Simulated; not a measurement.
# Ge(001) (P6_3/mmc bulk, slab 11 Å thick) with one adsorbed K per surface cell: simulated STM, part 2 of 4

The task: relax Ge(001) (P6_3/mmc bulk, slab 11 Å thick) with one adsorbed K per surface cell and compute the vacuum tail of its states by energy, as an STM tip samples it, and see how charge moves on adsorption.

DFT PBE, scalar-relativistic, plane waves, PAW. The steps go on from the part before.

**3. Densities by energy window**

The windows are in eV from the zero of bias; a denser mesh resolves them.

input.yaml

```yaml
crystal:
  lattice:
    - [3.99758584, 0.0, 0.0]
    - [-1.99879292, 3.46201089, 0.0]
    - [0.0, 0.0, 29.989285381]
  atoms:
    - { symbol: Ge, position: [0.3333333334, 0.6666666668, 0.2834345631], spin: 0.18 }
    - { symbol: Ge, position: [0.6666666666, 0.3333333334, 0.3111183941] }
    - { symbol: Ge, position: [0.6666666666, 0.3333333334, 0.3934634977] }
    - { symbol: Ge, position: [0.3333333334, 0.6666666668, 0.4211473287] }
    - { symbol: Ge, position: [0.3333333334, 0.6666666668, 0.5047625721] }
    - { symbol: Ge, position: [0.6666666666, 0.3333333334, 0.5339838032] }
    - { symbol: Ge, position: [0.6666666666, 0.3333333334, 0.6177436825] }
    - { symbol: Ge, position: [0.3333333334, 0.6666666668, 0.6494197231] }
    - { symbol: K, position: [0.0, 0.0, 0.727166012] }
basis:
  ecutwfc: 420.0
  fft_grid_basis: typed
kpoints:
  mp_grid: { grid: [18, 18, 1] }
hamiltonian:
  xc: pbe
  pseudopotentials: { kind: paw }
scf:
  occupations: { method: gaussian, width: 0.1 }
output:
  forces: true
  eigenvalues: true
  populations: true
  band_densities:
    - { e_range: [-2.0, -1.0] }
    - { e_range: [-1.0, -0.5] }
    - { e_range: [-0.5, -0.25] }
    - { e_range: [-0.25, 0.0] }
    - { e_range: [0.0, 0.25] }
    - { e_range: [0.25, 0.5] }
    - { e_range: [0.5, 1.0] }
  band_residual_tolerance: 1.0e-05
  write_potential: true
  elf: true
  write_density: true
  volumetric_format: npy
efield:
  axis: 3
  dipole_correction: true
  ramp_width: 0.04
magnetization:
  spin_polarized: true
checkpoint:
  read: start.run
  write: ck
  compress: false
  write_wavefunctions: false
  write_every: 100000
```

The run is started by

```console
$ dft run input.yaml --threads 2 --pin off --max-ram 4423MiB --backend cpu --events-out ev --progress --plain --runs-dir out
```

The log of the run:

```text
Warning: checkpoint.read: spin seed differs: saved 2c4c1965b0e8…, current f21cb0c53885…; the loaded state replaces the seed-built initial guess (but the starting_ns of a DFT+U solve that opens without the state's occupation matrices), so the run may converge into the producing seed's basin, or, where the symmetry group that follows from this deck's starting moments and starting_ns does not hold the saved magnetisation, lose that magnetisation at its first build. Where atoms have moved since the state was saved, this difference can also decide whether moments are moved with them. A self-consistent run of this deck without the state starts from its starting moments and, under a DFT+U term, its starting_ns
Warning: RAYON_NUM_THREADS=2 ignored (pool sized by the plan → 2); use --threads N
Engine: dft, aarch64-unknown-linux-gnu
Pseudopotentials: kind: paw
Pseudopotential: Ge, paw, valence charge 14, recommended cutoff 420 eV (normal), Ge.paw
Pseudopotential: K, paw, valence charge 9, recommended cutoff 420 eV (normal), K.paw
Functional definition: PBE
  parameter kappa = 0.804
  parameter beta = 0.06672455060314922
  exchange = pbe_x(kappa = kappa, mu = beta*pi^2/3)
  correlation = pbe_c(beta = beta)
Crystal: 9 atoms, lattice volume = 415.042 Å³
Basis set: ecut = 420 eV, 8189 PW (Γ), exchange–correlation on 54×54×432 points (8 copies of the dense FFT grid, shifted against one another)
Bands: 73, of which v1, the nominal top of the filled ones, is band 61 counted from 1 (60 counted from 0)
Symmetry: 6 space group operations
k-points: 37 of 324 (time reversal used)
Non-local potential: Ge, projectors of the file, l = 0: 2, l = 1: 2, l = 2: 3, l = 3: 1
Non-local potential: K, projectors of the file, l = 0: 3, l = 1: 2, l = 2: 2
PAW form: soft (Blöchl's): semilocal exchange-correlation on the pseudo side does not see the compensation charge
PAW one-centre angular grid: Ge, 590 points (default); XC on 64 Gauss nodes
PAW one-centre angular grid: K, 110 points (default); XC on 64 Gauss nodes
Initial density: read from a saved state, or passed on in memory by an earlier SCF of this step, an earlier step, the calling program or the single point that the run made first
Stability of the state it starts from, as read at its close in the collinear treatment: not read negative (Ritz values of 1 − χ₀K, real part plus size of imaginary part, from 0.84 to 0.95, by its mixing steps under the symmetry group of the SCF that read it); its run was given moments
Starting moments: Σ|m| = 0.18 μB on 1 of 9 sites; this step starts from the density that it was given
Initial wavefunctions: pseudopotential atomic-orbital guess
Functional: x = pbe(κ = 0.804, μ = 0.2195149727645171), c = pbe(β = 0.06672455060314922)
iter 1 solved again at ethr=3.14e-6 eV; its pass at ethr=3.10e-3 eV (dr2=3.80e-3 eV) is discarded
SCF iter   1: F=—  HF=-35896.462958 eV  |F-HF|=—  |Δ(HF+E_count)|=         —  Δρ=1.05e-4 (↑5.92e-5 ↓1.05e-4)  dr2=1.59e-3  dr2_m=6.05e-6  M=0.808 μB ∫|m|=0.827 μB  β_m=1.20  ethr=3.14e-6  p=0.180 e·Å  D=7.86e-2 V/Å  ΔV_dip=-2.36 eV  dr2_dipole=2.08e-4  V_vac-E_F(+/−)=2.27/4.63 eV  ⟨swp⟩=3.0  Hψ=32413  notcnv=0
efield: sawtooth ramp at fractional position 0.9846 (handed on by an earlier solve), width 0.0400; the density the first Hamiltonian is built on has a dipole p = 0.180 e·Å; the dipole correction subtracts the counter field D = 7.86e-2 V/Å, which shifts the + side's vacuum level by -2.36 eV against the − side's; the planar-averaged density in the ramp window peaks in size at 1.8e-5 e/Å³
preconditioner: auto → LDOS  [metal: Δε(μ)=0.019 eV  Ē_g=21.322 eV  σ=0.100 eV  W_gap=0.10  n_scr=98 (ndim 8)  ℏωp=19.9 eV  f_vac=0.467  D(μ)=2.61/eV (n_scr^D=10)]
spin=Collinear: LDOS preconditioning applied to the charge; magnetization (m = ρ↑ − ρ↓) channel mixes plain (no charge-response kernel on spin).
SCF iter   2: F=—  HF=-35896.462874 eV  |F-HF|=—  |Δ(HF+E_count)|=   8.38e-5  Δρ=5.16e-5 (↑4.86e-5 ↓5.16e-5)  dr2=7.10e-4  dr2_m=1.46e-7  M=0.808 μB ∫|m|=0.826 μB  β_m=0.49  ethr=1.32e-6  p=0.181 e·Å  D=7.87e-2 V/Å  ΔV_dip=-2.36 eV  dr2_dipole=4.00e-5  V_vac-E_F(+/−)=2.26/4.63 eV  ⟨swp⟩=1.0  Hψ=5402  notcnv=0
density mixer auto → msr1: a metal under ldos (density of states about μ 0.40 of a free-electron gas's, 98 screened modes)
SCF iter   3: F=—  HF=-35896.462793 eV  |F-HF|=—  |Δ(HF+E_count)|=   8.13e-5  Δρ=4.08e-5 (↑4.08e-5 ↓2.98e-5)  dr2=9.41e-5  dr2_m=3.63e-6  M=0.807 μB ∫|m|=0.826 μB  β_m=0.73  ethr=5.87e-7  p=0.181 e·Å  D=7.90e-2 V/Å  ΔV_dip=-2.37 eV  dr2_dipole=4.73e-7  V_vac-E_F(+/−)=2.25/4.62 eV  ⟨swp⟩=1.5  Hψ=5481  notcnv=0
SCF iter   4: F=—  HF=-35896.462900 eV  |F-HF|=—  |Δ(HF+E_count)|=   1.08e-4  Δρ=1.39e-5 (↑1.39e-5 ↓1.29e-5)  dr2=1.08e-5  dr2_m=3.19e-7  M=0.808 μB ∫|m|=0.827 μB  β_m=0.64  ethr=7.77e-8  p=0.182 e·Å  D=7.92e-2 V/Å  ΔV_dip=-2.37 eV  dr2_dipole=3.90e-7  V_vac-E_F(+/−)=2.24/4.61 eV  ⟨swp⟩=2.0  Hψ=5959  notcnv=0
SCF iter   5: F=—  HF=-35896.462900 eV  |F-HF|=—  |Δ(HF+E_count)|=   7.76e-8  Δρ=5.51e-6 (↑4.97e-6 ↓5.51e-6)  dr2=8.86e-7  dr2_m=6.75e-8  M=0.808 μB ∫|m|=0.827 μB  β_m=0.67  ethr=8.93e-9  p=0.182 e·Å  D=7.92e-2 V/Å  ΔV_dip=-2.38 eV  dr2_dipole=2.74e-7  V_vac-E_F(+/−)=2.23/4.61 eV  ⟨swp⟩=2.0  Hψ=7225  notcnv=0
SCF iter   6: F=—  HF=-35896.462901 eV  |F-HF|=—  |Δ(HF+E_count)|=   9.18e-7  Δρ=2.62e-6 (↑2.58e-6 ↓2.62e-6)  dr2=1.29e-7  dr2_m=1.60e-8  M=0.808 μB ∫|m|=0.827 μB  β_m=0.69  ethr=7.32e-10  p=0.182 e·Å  D=7.93e-2 V/Å  ΔV_dip=-2.38 eV  dr2_dipole=6.90e-8  V_vac-E_F(+/−)=2.23/4.61 eV  ⟨swp⟩=2.0  Hψ=6881  notcnv=0
SCF iter   7: F=—  HF=-35896.462901 eV  |F-HF|=—  |Δ(HF+E_count)|=   3.47e-7  Δρ=1.38e-6 (↑1.38e-6 ↓1.11e-6)  dr2=3.33e-8  dr2_m=4.09e-9  M=0.808 μB ∫|m|=0.827 μB  β_m=0.70  ethr=8.26e-11  p=0.182 e·Å  D=7.93e-2 V/Å  ΔV_dip=-2.38 eV  dr2_dipole=2.34e-10  V_vac-E_F(+/−)=2.23/4.61 eV  ⟨swp⟩=18.8  Hψ=40433  notcnv=0
SCF iter   8: F=—  HF=-35896.462902 eV  |F-HF|=—  |Δ(HF+E_count)|=   1.12e-7  Δρ=7.42e-7 (↑7.42e-7 ↓5.32e-7)  dr2=1.72e-8  dr2_m=1.19e-9  M=0.808 μB ∫|m|=0.827 μB  β_m=0.77  ethr=2.75e-11  p=0.182 e·Å  D=7.93e-2 V/Å  ΔV_dip=-2.38 eV  dr2_dipole=4.70e-9  V_vac-E_F(+/−)=2.23/4.61 eV  ⟨swp⟩=13.4  Hψ=33923  notcnv=0
SCF iter   9: F=—  HF=-35896.462902 eV  |F-HF|=—  |Δ(HF+E_count)|=   4.02e-8  Δρ=3.70e-7 (↑3.70e-7 ↓2.89e-7)  dr2=4.90e-9  dr2_m=2.63e-10  M=0.808 μB ∫|m|=0.827 μB  β_m=0.72  ethr=1.42e-11  p=0.182 e·Å  D=7.93e-2 V/Å  ΔV_dip=-2.38 eV  dr2_dipole=3.14e-9  V_vac-E_F(+/−)=2.23/4.61 eV  ⟨swp⟩=12.9  Hψ=32411  notcnv=0
SCF iter  10: F=-35896.462902 eV  HF=-35896.462902 eV  |F-HF|=1.58e-9  |Δ(HF+E_count)|=   8.93e-9  Δρ=1.78e-7 (↑1.78e-7 ↓1.27e-7)  dr2=1.29e-9  dr2_m=6.99e-11  M=0.808 μB ∫|m|=0.827 μB  ethr=4.05e-12  p=0.182 e·Å  D=7.93e-2 V/Å  ΔV_dip=-2.38 eV  dr2_dipole=1.36e-9  V_vac-E_F(+/−)=2.23/4.61 eV  ⟨swp⟩=12.6  Hψ=31267  notcnv=0
WARN: efield: at this solve's end the planar-averaged density reaches 1.77e-5 e/Å³ inside the ramp window [0.9513, 0.0580] (bound 1e-5 e/Å³), and -1.75e-5 e/Å³ on another of its planes; by the running means of the window's planes the mean density over a ramp is at most 1.06e-5 e/Å³, which is held to the bound (the quickstart, § The vacuum guard, A window that rings); the window's nearer edge stands 6.72 Å from this solve's nearest atom along the axis. Its work functions, free energy, forces, stress, dipole, levels and responses can be off, and this figure does not tell by how much. A short vacuum, a low `basis.ecutwfc` or `basis.ecutrho_ratio` and negative occupations (`scf.occupations.method`) can put density there. See the manual's quickstart, § The vacuum guard
SCF 1 converged in 10 iterations: F = -35896.462902 eV  dr2 = 1.29e-9
WARN: The output density's exchange-correlation potential varies sharply where the density is thin. Do not read a vacuum level from v_tot or v_xc, or from such a field of the output density. On a cell that repeats whose density bears no net charge and no dipole along the vacuum's axis use v_es (v_loc + v_h of the components); under efield.dipole_correction with no amplitude use v_es + v_field, which holds any external_charges[].barrier, or the levels of the report's work_function block, which leave it out; under a non-zero efield.amplitude the vacuum is tilted and has no level; on a cell that repeats and bears such a dipole with no correction it is tilted too, and efield.dipole_correction with no amplitude gives each side of its ramp a level where efield: is served; in a cell that repeats whose density bears a net charge (total_charge, or a fill off its count) it is curved and has none; of a slab under crystal.periodic whose density bears no net charge use v_es, which has a level on each side, short of where the two are joined; of another it falls or rises all the way out and has none; of a slab beside external_charges read slab_vacuum_level instead, which it has where they leave it neutral. The grid or the basis barely resolves most such structure, and the values can differ between equally converged runs; as a rule a tighter scf.convergence.dr2_threshold does not remove it. Where the density itself ripples (under the LDA too) a higher basis.ecutwfc lessens it. The files hold the spikes' plane waves up to the density's cutoff. Files: v_tot_of_output_density and the like, and their columns of v_z.tsv (output.write_potential); v_xc_of_output_density and the like, and their columns of v_comp_z.tsv (output.write_potential_components). Measured: with its Gaussian average of σ = 0.25 Å subtracted twice, the exchange-correlation potential is over 0.1 eV at 6661 of the grid points where the equally averaged density (valence and model cores) is under 1e-3 e/Å³, and 2.75 eV at the most among them, at an averaged density of 6.8e-8 e/Å³. The input density's (outcome.potential() and, of a run that writes arrays, v_tot and v_xc) is over 0.1 eV, so measured, at 4556 points of its own thin density, 5.37 eV at the most. See output.write_potential in the manual, Limitations
SCF converged after 10 iterations
Magnetization: 0.8084 μB (60.9042 up, 60.0958 down)
Absolute magnetization: 0.8311 μB (∫|ρ↑−ρ↓|, with the PAW one-centre terms)
Spin contamination: 0.0136 ħ² per cell (⟨S²⟩ above its minimum at these occupations)
Per-site moments (μB) at R_I (Å): [(0.16488289745211923, 1.0117742915785852), (0.035516575776576555, 1.0117742915785852), (0.044039915535354295, 1.0117742915785852), (0.018667365528936296, 1.0117742915785852), (0.007980994118067835, 1.0183689342453215), (0.0061630112280604684, 1.0183689342453215), (0.0028000959363341854, 1.0295397575355631), (0.00439194064155873, 1.0295397575355631), (0.0040843693171834445, 1.3532923177675418)]
Free energy (F): -35896.462902 eV
Harris-Foulkes:  -35896.462902 eV  (|F-HF|=1.58e-9)
Internal energy: -35896.449818 eV  (E = F + TS)
E sigma→0 (E₀):  -35896.456360 eV
Entropy (-TS):   -0.013084 eV (-1.454 meV/atom)
Fermi energy:    2.475538 eV
Dipole field:    D = 0.079257 V/Å  (p = 0.181790 e·Å, saw-weighted, corrected)
Work function:   Φ+ = 2.2321 eV   Φ− = 4.6091 eV
Levels:          The Fermi level and band energies are counted from a zero that moves with the ramp; work functions are not
Vacuum region:   at the solve's end the planar-averaged density reaches 1.77e-5 e/Å³ inside the ramp window [0.9513, 0.0580] (bound 1e-5 e/Å³), and -1.75e-5 e/Å³ on another of its planes; by the running means of the window's planes the mean density over a ramp is at most 1.06e-5 e/Å³, which is held to the bound (the quickstart, § The vacuum guard, A window that rings)
--- Per-component energies (eV) ---
  E_band       = -1964.768043
  E_kinetic    = 1142.889745
  E_local      = -147556.599092  (includes V_loc(G=0)·N_el)
  E_nonlocal   = 3357.068084
  E_hartree    = 72144.990221
  E_xc         = -738.089053
  E_vxc        = -679.378336  (∫ρ·V_xc dr)
  E_paw        = -16936.596963  (= ΣΔE_a)
  E_vpaw       = -2524.706752  (= ΣTr[D̂ρ^β])
  E_aug_tail   = 0.002593  (compensation charges beyond the density's cutoff)
  E_efield     = 0.007204  (sawtooth field / dipole correction)
  E_vefield    = 5.965232  (∫n·V_field dr)
  E_ewald      = 52689.877445
  E_smearing   = -0.013084  (= −TS)
  E_closure    = 0.000000  (closes the sum)
  Σ components = -35896.462902   (vs F -35896.462902, Δ=0.00e0)
--- Forces (eV/Å), atoms counted from 1 ---
  atom   1  Ge     0.00000000    -0.00000000    -0.13093009
  atom   2  Ge    -0.00000000     0.00000000    -0.34029357
  atom   3  Ge     0.00000000     0.00000000     0.17316856
  atom   4  Ge     0.00000000    -0.00000000     0.29048308
  atom   5  Ge     0.00000000    -0.00000000     0.01536230
  atom   6  Ge     0.00000000     0.00000000    -0.01915533
  atom   7  Ge    -0.00000000     0.00000000     0.03137377
  atom   8  Ge     0.00000000    -0.00000000    -0.00834146
  atom   9  K      0.00000000     0.00000000    -0.01169208
  max |Σ_I F_I| component: 2.48e-5 eV/Å
--- Band table (eV; the first three rows and the last of 74) ---
  k-point 0 ↑: bands = ["-29.2723", "-22.1625", "-22.1625", "-22.0964", "-22.0964", "-22.0954", "-22.0850", "-22.0712", "-22.0712", "-22.0036", "-22.0036", "-21.9842", "-21.9215", "-21.9215", "-21.8931", "-21.8931", "-21.8874", "-21.8720", "-21.8720", "-21.8526", "-21.8526", "-21.8262", "-21.8262", "-21.8094", "-21.8094", "-21.8004", "-21.8004", "-21.7780", "-21.7780", "-21.7642", "-21.7554", "-21.7333", "-21.6283", "-21.6283", "-21.5837", "-21.5837", "-21.4733", "-21.4733", "-21.4629", "-21.4398", "-21.4398", "-12.8315", "-12.6645", "-12.6645", "-9.7666", "-9.2273", "-8.6022", "-8.1274", "-4.2253", "-2.8907", "-1.1176", "0.7096", "1.4990", "1.4990", "1.6681", "1.9697", "1.9697", "2.4510", "2.4510", "2.7916", "2.7916", "2.8389", "3.0330", "3.3973", "3.7943", "3.9008", "4.5256", "5.3194", "5.3218", "5.3218", "5.8457", "5.8457", "6.2520"]
  k-point 1 ↑: bands = ["-29.2716", "-22.1634", "-22.1633", "-22.1007", "-22.0948", "-22.0914", "-22.0838", "-22.0716", "-22.0697", "-22.0032", "-22.0020", "-21.9831", "-21.9241", "-21.9239", "-21.8950", "-21.8919", "-21.8863", "-21.8720", "-21.8711", "-21.8533", "-21.8528", "-21.8273", "-21.8273", "-21.8091", "-21.8080", "-21.8000", "-21.7993", "-21.7780", "-21.7773", "-21.7641", "-21.7548", "-21.7320", "-21.6307", "-21.6304", "-21.5829", "-21.5818", "-21.4754", "-21.4734", "-21.4614", "-21.4398", "-21.4398", "-12.8296", "-12.6728", "-12.6663", "-9.7332", "-9.1940", "-8.5686", "-8.0930", "-4.2207", "-2.8931", "-1.1395", "0.6379", "1.0500", "1.4217", "1.5505", "1.5638", "1.8931", "2.0627", "2.3750", "2.5272", "2.7152", "2.9456", "3.3597", "3.8021", "4.0177", "4.2719", "4.6574", "5.2702", "5.4078", "5.4302", "5.7278", "5.9594", "6.3175"]
  k-point 2 ↑: bands = ["-29.2696", "-22.1656", "-22.1653", "-22.1057", "-22.0909", "-22.0892", "-22.0790", "-22.0722", "-22.0653", "-22.0024", "-21.9975", "-21.9797", "-21.9307", "-21.9296", "-21.8988", "-21.8897", "-21.8854", "-21.8716", "-21.8690", "-21.8556", "-21.8535", "-21.8298", "-21.8296", "-21.8085", "-21.8039", "-21.7992", "-21.7968", "-21.7779", "-21.7754", "-21.7640", "-21.7532", "-21.7282", "-21.6369", "-21.6357", "-21.5813", "-21.5772", "-21.4797", "-21.4737", "-21.4590", "-21.4399", "-21.4399", "-12.8242", "-12.6964", "-12.6714", "-9.6333", "-9.0946", "-8.4681", "-7.9901", "-4.2152", "-2.9137", "-1.2367", "0.2408", "0.3514", "0.8353", "1.2107", "1.2202", "1.5872", "1.6931", "2.1760", "2.3597", "2.5156", "2.8815", "3.8923", "4.1635", "4.3816", "4.7770", "4.9139", "5.3634", "5.5695", "5.7066", "5.7131", "6.2601", "6.3650"]
  k-point 36 ↓: bands = ["-29.2431", "-22.1853", "-22.1417", "-22.1344", "-22.0974", "-22.0447", "-22.0305", "-22.0202", "-22.0062", "-21.9981", "-21.9904", "-21.9592", "-21.9340", "-21.9263", "-21.9233", "-21.9137", "-21.9130", "-21.8868", "-21.8862", "-21.8440", "-21.8303", "-21.8275", "-21.8180", "-21.7951", "-21.7928", "-21.7721", "-21.7642", "-21.7558", "-21.7531", "-21.7526", "-21.7404", "-21.6466", "-21.6415", "-21.6039", "-21.6014", "-21.5142", "-21.5068", "-21.4735", "-21.4583", "-21.4388", "-21.4362", "-12.8498", "-12.8385", "-12.7545", "-6.9059", "-6.9043", "-6.7016", "-5.5418", "-5.4221", "-5.0700", "-4.9916", "-4.8299", "-1.9179", "-1.4419", "-0.9047", "-0.5241", "-0.2622", "-0.1206", "0.4151", "1.5278", "2.7147", "4.1586", "4.6480", "4.8815", "4.9166", "5.4408", "5.6482", "5.7622", "6.4079", "7.4078", "7.5105", "7.5449", "8.1433"]
--- Löwdin populations: 9 sites ---
  site symbol       q [e]    m [muB]
     0     Ge     13.9638     0.5223
     1     Ge     13.9992     0.0404
     2     Ge     13.9605     0.1014
     3     Ge     13.9743     0.0399
     4     Ge     13.9735     0.0176
     5     Ge     13.9644     0.0139
     6     Ge     13.9845     0.0062
     7     Ge     14.4515     0.0166
     8      K      8.4768     0.0334
  spilling = 0.002078 (of n_electrons = 121.000000)
--- Band densities, each state counted as filled ---
  window                                       electrons  max residual (eV)  cut levels
  e_range: [-2, -1]                  2.203704 + 2.271605             6.2e-9           0
  e_range: [-1, -0.5]                1.376543 + 1.237654             6.9e-9           0
  e_range: [-0.5, -0.25]             0.580247 + 0.135802             6.4e-9           0
  e_range: [-0.25, 0]                0.376543 + 0.250000             1.0e-8           0
  e_range: [0, 0.25]                 0.259259 + 0.771605             3.4e-6           0
  e_range: [0.25, 0.5]               0.212963 + 0.342593             3.2e-6           0
  e_range: [0.5, 1]                  0.311728 + 0.438272             3.4e-6           0
```

Run time: 7.7 min. Hardware: 2 threads of Arm Neoverse N1, shared host; peak memory 1.7 GiB.

Read from this run: work function 2.23 eV (top face), 4.61 eV (bottom face); dipole along +c 0.182 e·Å per cell.

band_densities.tsv:

```
# window	n_electrons_up	n_electrons_dn	max_residual_ev	n_cut_levels
# fermi_ev = 2.475538
# range_zeros_ev = 2.475538 2.475538
# range_zeros_ev: from where a range's energies are measured, in spin up and in spin down where the run solves two channels
e_range_-2_-1	2.203704	2.271605	6.151e-9	0
e_range_-1_-0.5	1.376543	1.237654	6.874e-9	0
e_range_-0.5_-0.25	0.580247	0.135802	6.359e-9	0
e_range_-0.25_0	0.376543	0.250000	1.047e-8	0
e_range_0_0.25	0.259259	0.771605	3.417e-6	0
e_range_0.25_0.5	0.212963	0.342593	3.215e-6	0
e_range_0.5_1	0.311728	0.438272	3.379e-6	0
```

[end of part 2 of 4]
